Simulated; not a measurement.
# ZnPd3: single points about a listed cell, part 2 of 2

A set of self-consistent runs on ZnPd3 under swapped elements, distortions that keep the symmetry, other functionals, to map its energy surface near the listed cell.

DFT PBEsol, scalar-relativistic, plane waves, PAW.

**5. Substitution of an element, cell strained: Pd → Rh**

input.yaml reads:

```yaml
crystal:
  lattice:
    - [-2.0704711052, 2.0704711052, 3.9948013377]
    - [2.0704711052, -2.0704711052, 3.9948013377]
    - [2.0704711052, 2.0704711052, -3.9948013377]
  atoms:
    - { symbol: Zn, position: [0.0, 0.0, 0.0] }
    - { symbol: Rh, position: [0.75, 0.25, 0.5] }
    - { symbol: Rh, position: [0.25, 0.75, 0.5] }
    - { symbol: Rh, position: [0.5, 0.5, 0.0] }
basis:
  ecutwfc: 420
kpoints:
  mp_grid: { grid: [14, 14, 14] }
hamiltonian:
  xc: pbesol
scf:
  occupations: { method: gaussian, width: 0.1 }
output:
  forces: true
  stress: true
  eigenvalues: true
```

Log:

```text
Warning: RAYON_NUM_THREADS=1 ignored (pool sized by the plan → 1); use --threads N
Engine: dft, aarch64-unknown-linux-gnu
Pseudopotentials: kind: paw
Pseudopotential: Zn, paw, valence charge 12, recommended cutoff 420 eV (normal), Zn.paw
Pseudopotential: Rh, paw, valence charge 17, recommended cutoff 420 eV (normal), Rh.paw
Functional definition: PBEsol
  exchange = pbesol_x
  correlation = pbesol_c
Crystal: 4 atoms, lattice volume = 68.500 Å³
Basis set: ecut = 420 eV, 1345 PW (Γ), exchange–correlation on 72×72×72 points (8 copies of the dense FFT grid, shifted against one another)
Bands: 38, of which v1, the nominal top of the filled ones, is band 32 counted from 1 (31 counted from 0)
Symmetry: 16 space group operations
Space group: I4/mmm (ITA 139), of the structure as read, at distance tolerance 4.1e-5 Å
k-points: 244 of 2744
Non-local potential: Zn, projectors of the file, l = 0: 2, l = 1: 2, l = 2: 3, l = 3: 1
Non-local potential: Rh, projectors of the file, l = 0: 3, l = 1: 2, l = 2: 2, l = 3: 1
PAW form: soft (Blöchl's): semilocal exchange-correlation on the pseudo side does not see the compensation charge
PAW frozen core: Zn, regenerated for the run's functional, and the local potential with it (the file was generated under x = pbe(κ = 0.804, μ = 0.2195149727645171), c = pbe(β = 0.06672455060314922))
PAW frozen core: Rh, regenerated for the run's functional, and the local potential with it (the file was generated under x = pbe(κ = 0.804, μ = 0.2195149727645171), c = pbe(β = 0.06672455060314922))
PAW one-centre angular grid: Zn, 590 points (default); XC on 64 Gauss nodes
PAW one-centre angular grid: Rh, 590 points (default); XC on 64 Gauss nodes
Initial density: superposition of atomic densities (neutral atoms: chi_scale 0, normalization atom), corrected by the library's trained network
Initial wavefunctions: pseudopotential atomic-orbital guess
Functional: x = pbesol(κ = 0.804, μ = 0.12345679012345678), c = pbesol(β = 0.046)
SCF iter   1: F=—  HF=-22295.904221 eV  |F-HF|=—  |Δ(HF+E_count)|=         —  Δρ=1.63e-2  dr2=1.41e-1  ethr=1.77e-3  ⟨swp⟩=5.4  Hψ=31269  notcnv=0  defer=4
preconditioner: auto → Kerker (q_TF=auto, 2.690 Å⁻¹)  [metal: Δε(μ)=0.002 eV  Ē_g=6.474 eV  σ=0.100 eV  W_gap=0.01  n_scr=22 (ndim 8)  ℏωp=28.0 eV  f_vac=0.000  D(μ)=3.56/eV (n_scr^D=34)]
SCF iter   2: F=—  HF=-22295.881854 eV  |F-HF|=—  |Δ(HF+E_count)|=   2.24e-2  Δρ=6.84e-3  dr2=2.83e-2  ethr=2.25e-4  ⟨swp⟩=1.2  Hψ=11276  notcnv=0  defer=5
SCF iter   3: F=—  HF=-22295.874886 eV  |F-HF|=—  |Δ(HF+E_count)|=   6.97e-3  Δρ=1.47e-3  dr2=9.03e-4  ethr=4.49e-5  ⟨swp⟩=2.0  Hψ=11707  notcnv=0  defer=5
SCF iter   4: F=—  HF=-22295.874714 eV  |F-HF|=—  |Δ(HF+E_count)|=   1.72e-4  Δρ=7.52e-4  dr2=4.03e-4  ethr=1.43e-6  ⟨swp⟩=2.0  Hψ=11356  notcnv=0  defer=6
SCF iter   5: F=—  HF=-22295.874563 eV  |F-HF|=—  |Δ(HF+E_count)|=   1.51e-4  Δρ=1.98e-4  dr2=3.83e-5  ethr=6.40e-7  ⟨swp⟩=2.1  Hψ=11468  notcnv=0  defer=6
SCF iter   6: F=—  HF=-22295.874555 eV  |F-HF|=—  |Δ(HF+E_count)|=   7.71e-6  Δρ=5.73e-5  dr2=1.72e-6  ethr=6.09e-8  ⟨swp⟩=2.0  Hψ=12454  notcnv=0  defer=6
SCF iter   7: F=—  HF=-22295.874555 eV  |F-HF|=—  |Δ(HF+E_count)|=   3.02e-7  Δρ=1.22e-5  dr2=1.10e-7  ethr=2.73e-9  ⟨swp⟩=2.2  Hψ=13158  notcnv=0  defer=6
SCF iter   8: F=-22295.874555 eV  HF=-22295.874555 eV  |F-HF|=7.20e-9  |Δ(HF+E_count)|=   1.48e-8  Δρ=3.55e-6  dr2=1.09e-8  ethr=1.59e-10  ⟨swp⟩=7.5  Hψ=30376  notcnv=0
SCF 1 converged in 8 iterations: F = -22295.874555 eV  dr2 = 1.09e-8
SCF converged after 8 iterations
Free energy (F): -22295.874555 eV
Harris-Foulkes:  -22295.874555 eV  (|F-HF|=7.20e-9)
Internal energy: -22295.856126 eV  (E = F + TS)
E sigma→0 (E₀):  -22295.865341 eV
Entropy (-TS):   -0.018429 eV (-4.607 meV/atom)
Fermi energy:    14.387350 eV
--- Per-component energies (eV) ---
  E_band       = -507.467821
  E_kinetic    = 1834.598245
  E_local      = -7232.190380  (includes V_loc(G=0)·N_el)
  E_nonlocal   = 1688.573641
  E_hartree    = 2644.440850
  E_xc         = -788.072499
  E_vxc        = -873.765589  (∫ρ·V_xc dr)
  E_paw        = -12363.814834  (= ΣΔE_a)
  E_vpaw       = -1213.564472  (= ΣTr[D̂ρ^β])
  E_aug_tail   = 0.002129  (compensation charges beyond the density's cutoff)
  E_ewald      = -8081.019233
  E_core_change = 1.625954  (= ΣΔE_core)
  E_smearing   = -0.018429  (= −TS)
  E_closure    = 0.000000  (closes the sum)
  Σ components = -22295.874555   (vs F -22295.874555, Δ=0.00e0)
--- Forces (eV/Å), atoms counted from 1 ---
  atom   1  Zn     0.00000000     0.00000000     0.00000000
  atom   2  Rh    -0.00000000     0.00000000     0.00000000
  atom   3  Rh     0.00000000     0.00000000     0.00000000
  atom   4  Rh     0.00000000    -0.00000000     0.00000000
  max |Σ_I F_I| component: 8.67e-19 eV/Å
--- Stress (GPa, compression-positive) ---
      -32.645811      -0.000000       0.000000
       -0.000000     -32.645811       0.000000
        0.000000       0.000000     -30.268211
  P = ⅓ Tr σ = -31.8533 GPa (-318.533 kbar)
--- Band table (eV; the first three rows and the last of 244) ---
  k-point 0: bands = ["-63.5854", "-63.4357", "-63.4148", "-31.5221", "-31.4871", "-31.4871", "-31.3983", "-31.3983", "-31.3020", "-31.2590", "-31.2449", "-31.2449", "7.3271", "8.0930", "8.1164", "8.1416", "8.1919", "8.1919", "10.9145", "11.0046", "11.2051", "11.6987", "11.6987", "12.1190", "12.1190", "12.3867", "13.5881", "13.9028", "13.9839", "14.4075", "14.4075", "14.5081", "15.2330", "17.0217", "19.7604", "20.8437", "20.8437", "21.5777"]
  k-point 1: bands = ["-63.5852", "-63.4353", "-63.4154", "-31.5225", "-31.4894", "-31.4871", "-31.3970", "-31.3907", "-31.3004", "-31.2600", "-31.2531", "-31.2444", "7.4292", "8.1038", "8.1267", "8.1510", "8.1871", "8.1940", "10.9535", "11.0701", "11.2052", "11.6365", "11.7566", "12.0943", "12.1210", "12.3941", "13.5965", "13.8815", "13.9833", "14.1468", "14.3395", "14.4378", "15.1430", "17.3925", "19.3272", "20.3511", "20.9980", "21.2077"]
  k-point 2: bands = ["-63.5847", "-63.4341", "-63.4170", "-31.5240", "-31.4955", "-31.4868", "-31.3925", "-31.3693", "-31.2959", "-31.2759", "-31.2632", "-31.2432", "7.7246", "8.1262", "8.1607", "8.1727", "8.1765", "8.1987", "10.9720", "11.1890", "11.2579", "11.5975", "11.9240", "12.0146", "12.1372", "12.4242", "13.6168", "13.6232", "13.7892", "13.9767", "14.1241", "14.2485", "14.9900", "18.2530", "18.8435", "19.3775", "19.9036", "20.7085"]
  k-point 243: bands = ["-63.5822", "-63.4388", "-63.4149", "-31.5223", "-31.5223", "-31.4536", "-31.3519", "-31.3519", "-31.3324", "-31.2986", "-31.2559", "-31.2559", "8.0173", "8.0861", "8.1088", "8.1088", "8.1745", "9.1439", "9.9711", "10.9077", "11.2693", "11.2693", "11.4047", "11.4584", "13.1759", "13.3034", "13.5387", "13.5387", "14.1034", "14.4151", "14.7871", "14.7871", "14.8588", "15.2302", "16.4038", "16.4038", "21.2210", "22.6527"]
```

It took 34 s on 1 thread of an Arm CPU, shared host; peak memory 0.67 GiB.

**6. A distortion that keeps the symmetry**

Against the listed cell: strain xx, yy, zz, yz, xz, xy = -0.6, -0.6, -6.6, +0.0, +0.0, +0.0 %.

input.yaml reads:

```yaml
crystal:
  lattice:
    - [-1.9429031978, 1.9429031978, 3.5735756381]
    - [1.9429031978, -1.9429031978, 3.5735756381]
    - [1.9429031978, 1.9429031978, -3.5735756381]
  atoms:
    - { symbol: Zn, position: [0.0, 0.0, 0.0] }
    - { symbol: Pd, position: [0.75, 0.25, 0.5] }
    - { symbol: Pd, position: [0.25, 0.75, 0.5] }
    - { symbol: Pd, position: [0.5, 0.5, 0.0] }
basis:
  ecutwfc: 420
kpoints:
  mp_grid: { grid: [16, 16, 16] }
hamiltonian:
  xc: pbesol
scf:
  occupations: { method: gaussian, width: 0.1 }
output:
  forces: true
  stress: true
  eigenvalues: true
  populations: true
```

Log:

```text
Warning: RAYON_NUM_THREADS=1 ignored (pool sized by the plan → 1); use --threads N
[... 7 set-up lines as earlier in the session ...]
Crystal: 4 atoms, lattice volume = 53.959 Å³
Basis set: ecut = 420 eV, 1071 PW (Γ), exchange–correlation on 64×64×64 points (8 copies of the dense FFT grid, shifted against one another)
Bands: 40, of which v1, the nominal top of the filled ones, is band 33 counted from 1 (32 counted from 0)
[... 1 set-up line as earlier in the session ...]
Space group: I4/mmm (ITA 139), of the structure as read, at distance tolerance 3.8e-5 Å
k-points: 349 of 4096
[... 10 set-up lines as earlier in the session ...]
SCF iter   1: F=—  HF=-24002.054612 eV  |F-HF|=—  |Δ(HF+E_count)|=         —  Δρ=1.37e-2  dr2=9.72e-2  ethr=1.77e-3  ⟨swp⟩=5.7  Hψ=54682  notcnv=0  defer=38
preconditioner: auto → Kerker (q_TF=auto, 2.821 Å⁻¹)  [metal: Δε(μ)=0.002 eV  Ē_g=10.228 eV  σ=0.100 eV  W_gap=0.01  n_scr=14 (ndim 8)  ℏωp=32.8 eV  f_vac=0.000  D(μ)=3.69/eV (n_scr^D=36)]
SCF iter   2: F=—  HF=-24002.036910 eV  |F-HF|=—  |Δ(HF+E_count)|=   1.77e-2  Δρ=5.80e-3  dr2=1.95e-2  ethr=1.47e-4  ⟨swp⟩=1.0  Hψ=16752  notcnv=0  defer=63
SCF iter   3: F=—  HF=-24002.032692 eV  |F-HF|=—  |Δ(HF+E_count)|=   4.22e-3  Δρ=1.27e-3  dr2=8.80e-4  ethr=2.96e-5  ⟨swp⟩=2.1  Hψ=17098  notcnv=0  defer=63
SCF iter   4: F=—  HF=-24002.032503 eV  |F-HF|=—  |Δ(HF+E_count)|=   1.89e-4  Δρ=6.45e-4  dr2=2.91e-4  ethr=1.33e-6  ⟨swp⟩=2.0  Hψ=17469  notcnv=0  defer=63
SCF iter   5: F=—  HF=-24002.032397 eV  |F-HF|=—  |Δ(HF+E_count)|=   1.06e-4  Δρ=2.17e-4  dr2=2.59e-5  ethr=4.40e-7  ⟨swp⟩=2.0  Hψ=19385  notcnv=0  defer=63
SCF iter   6: F=—  HF=-24002.032387 eV  |F-HF|=—  |Δ(HF+E_count)|=   1.02e-5  Δρ=4.47e-5  dr2=6.86e-7  ethr=3.93e-8  ⟨swp⟩=2.0  Hψ=20244  notcnv=0  defer=63
SCF iter   7: F=-24002.032387 eV  HF=-24002.032387 eV  |F-HF|=3.09e-8  |Δ(HF+E_count)|=   6.50e-8  Δρ=8.32e-6  dr2=4.65e-8  ethr=1.52e-10  ⟨swp⟩=8.0  Hψ=61774  notcnv=0
SCF 1 converged in 7 iterations: F = -24002.032387 eV  dr2 = 4.65e-8
SCF converged after 7 iterations
Free energy (F): -24002.032387 eV
Harris-Foulkes:  -24002.032387 eV  (|F-HF|=3.09e-8)
Internal energy: -24002.015405 eV  (E = F + TS)
E sigma→0 (E₀):  -24002.023896 eV
Entropy (-TS):   -0.016982 eV (-4.246 meV/atom)
Fermi energy:    19.543139 eV
--- Per-component energies (eV) ---
  E_band       = -275.457417
  E_kinetic    = 1681.637666
  E_local      = -6521.967856  (includes V_loc(G=0)·N_el)
  E_nonlocal   = 1271.314026
  E_hartree    = 2684.610750
  E_xc         = -643.240400
  E_vxc        = -692.020508  (∫ρ·V_xc dr)
  E_paw        = -12844.725321  (= ΣΔE_a)
  E_vpaw       = -1383.632652  (= ΣTr[D̂ρ^β])
  E_aug_tail   = 0.000330  (compensation charges beyond the density's cutoff)
  E_ewald      = -9631.349527
  E_core_change = 1.704927  (= ΣΔE_core)
  E_smearing   = -0.016982  (= −TS)
  E_closure    = 0.000000  (closes the sum)
  Σ components = -24002.032387   (vs F -24002.032387, Δ=0.00e0)
--- Forces (eV/Å), atoms counted from 1 ---
  atom   1  Zn    -0.00000000     0.00000000     0.00000000
  atom   2  Pd     0.00000000     0.00000000     0.00000000
  atom   3  Pd     0.00000000     0.00000000     0.00000000
  atom   4  Pd    -0.00000000     0.00000000     0.00000000
  max |Σ_I F_I| component: 7.63e-17 eV/Å
--- Stress (GPa, compression-positive) ---
       10.618761       0.000000       0.000000
        0.000000      10.618761      -0.000000
        0.000000      -0.000000      13.550507
  P = ⅓ Tr σ = 11.5960 GPa (115.960 kbar)
--- Band table (eV; the first three rows and the last of 349) ---
  k-point 0: bands = ["-64.6302", "-64.5479", "-64.5388", "-30.5314", "-30.4488", "-30.4488", "-30.4221", "-30.4221", "-30.3124", "-30.1931", "-30.1931", "-30.1409", "10.8274", "12.4214", "12.5172", "12.6922", "12.8025", "12.8025", "14.6140", "14.8678", "15.0755", "15.4069", "15.4069", "15.9746", "15.9746", "16.4389", "18.0032", "18.2587", "18.5100", "18.8589", "18.9222", "18.9222", "19.6988", "22.8597", "26.1940", "26.8359", "26.8359", "27.6366", "27.6366", "28.9306"]
  k-point 1: bands = ["-64.6289", "-64.5486", "-64.5394", "-30.5347", "-30.4445", "-30.4404", "-30.4295", "-30.4227", "-30.3067", "-30.2016", "-30.1916", "-30.1419", "10.9187", "12.4468", "12.5391", "12.7047", "12.7951", "12.8049", "14.6733", "14.8840", "15.0213", "15.4048", "15.4607", "15.9595", "15.9816", "16.4428", "18.0091", "18.2366", "18.4978", "18.7049", "18.7880", "18.8362", "19.6420", "23.1749", "25.6594", "26.3502", "27.0682", "27.3531", "27.6152", "29.2818"]
  k-point 2: bands = ["-64.6253", "-64.5507", "-64.5409", "-30.5434", "-30.4476", "-30.4328", "-30.4244", "-30.4163", "-30.2932", "-30.2254", "-30.1874", "-30.1453", "11.1863", "12.5098", "12.6042", "12.7394", "12.7717", "12.8110", "14.7718", "14.8419", "14.9865", "15.4584", "15.6154", "15.9112", "16.0125", "16.4634", "18.0290", "18.1446", "18.2035", "18.4618", "18.5934", "18.5958", "19.5347", "23.9708", "25.1296", "25.3620", "25.9573", "26.9036", "28.7184", "29.8428"]
  k-point 348: bands = ["-64.5861", "-64.5827", "-64.5482", "-30.5582", "-30.5582", "-30.3580", "-30.3284", "-30.3019", "-30.2606", "-30.2606", "-30.2442", "-30.2442", "12.3234", "12.4853", "12.5336", "12.5336", "12.7553", "12.8339", "13.8183", "15.1488", "15.1494", "15.1757", "15.1757", "15.4622", "17.4266", "17.5844", "17.5844", "17.8583", "18.6275", "18.6501", "19.3759", "19.4843", "19.4843", "19.6926", "21.1226", "21.1226", "27.6924", "28.7677", "31.3085", "32.2614"]
--- Löwdin populations: 4 sites ---
  site symbol       q [e]
     0     Zn     11.6292
     1     Pd     17.5495
     2     Pd     17.5495
     3     Pd     17.5132
  spilling = 0.026645 (of n_electrons = 66.000000)
```

Wall time 42 s (1 thread of an Arm CPU, shared host); peak memory 0.7 GiB.

Site by site:

| atom | Löwdin electrons |
| --- | --- |
| Zn1 | 11.63 |
| Pd2 | 17.55 |
| Pd3 | 17.55 |
| Pd4 | 17.51 |

The Löwdin counts miss 1.76 of the 66 electrons, which the atomic orbitals do not span, so they are no charges.

**7. All points side by side**

What follows sums up all 2 parts.

| step | case | energy (meV/atom) | pressure (GPa) | largest force (eV/Å) | gap on the mesh (eV) |
| --- | --- | --- | --- | --- | --- |
| 2 | functional and cell changed: LDA | n/a | -16.2 | 0.00 | 0.00 |
| 3 | a distortion that keeps the symmetry | +0.0 | -11.5 | 0.00 | 0.00 |
| 5 | substitution of an element, cell strained: Pd → Rh | n/a | -31.9 | 0.00 | 0.00 |
| 6 | a distortion that keeps the symmetry | -18.4 | 11.6 | 0.00 | 0.00 |

Energies are counted from step 3, with the smearing taken to zero. Other atoms or functionals have another zero of energy (n/a). A gap of 0.00 means none on the mesh at this level.

What this shows: The distorted cells of the listed formula and level show no gap on the mesh.
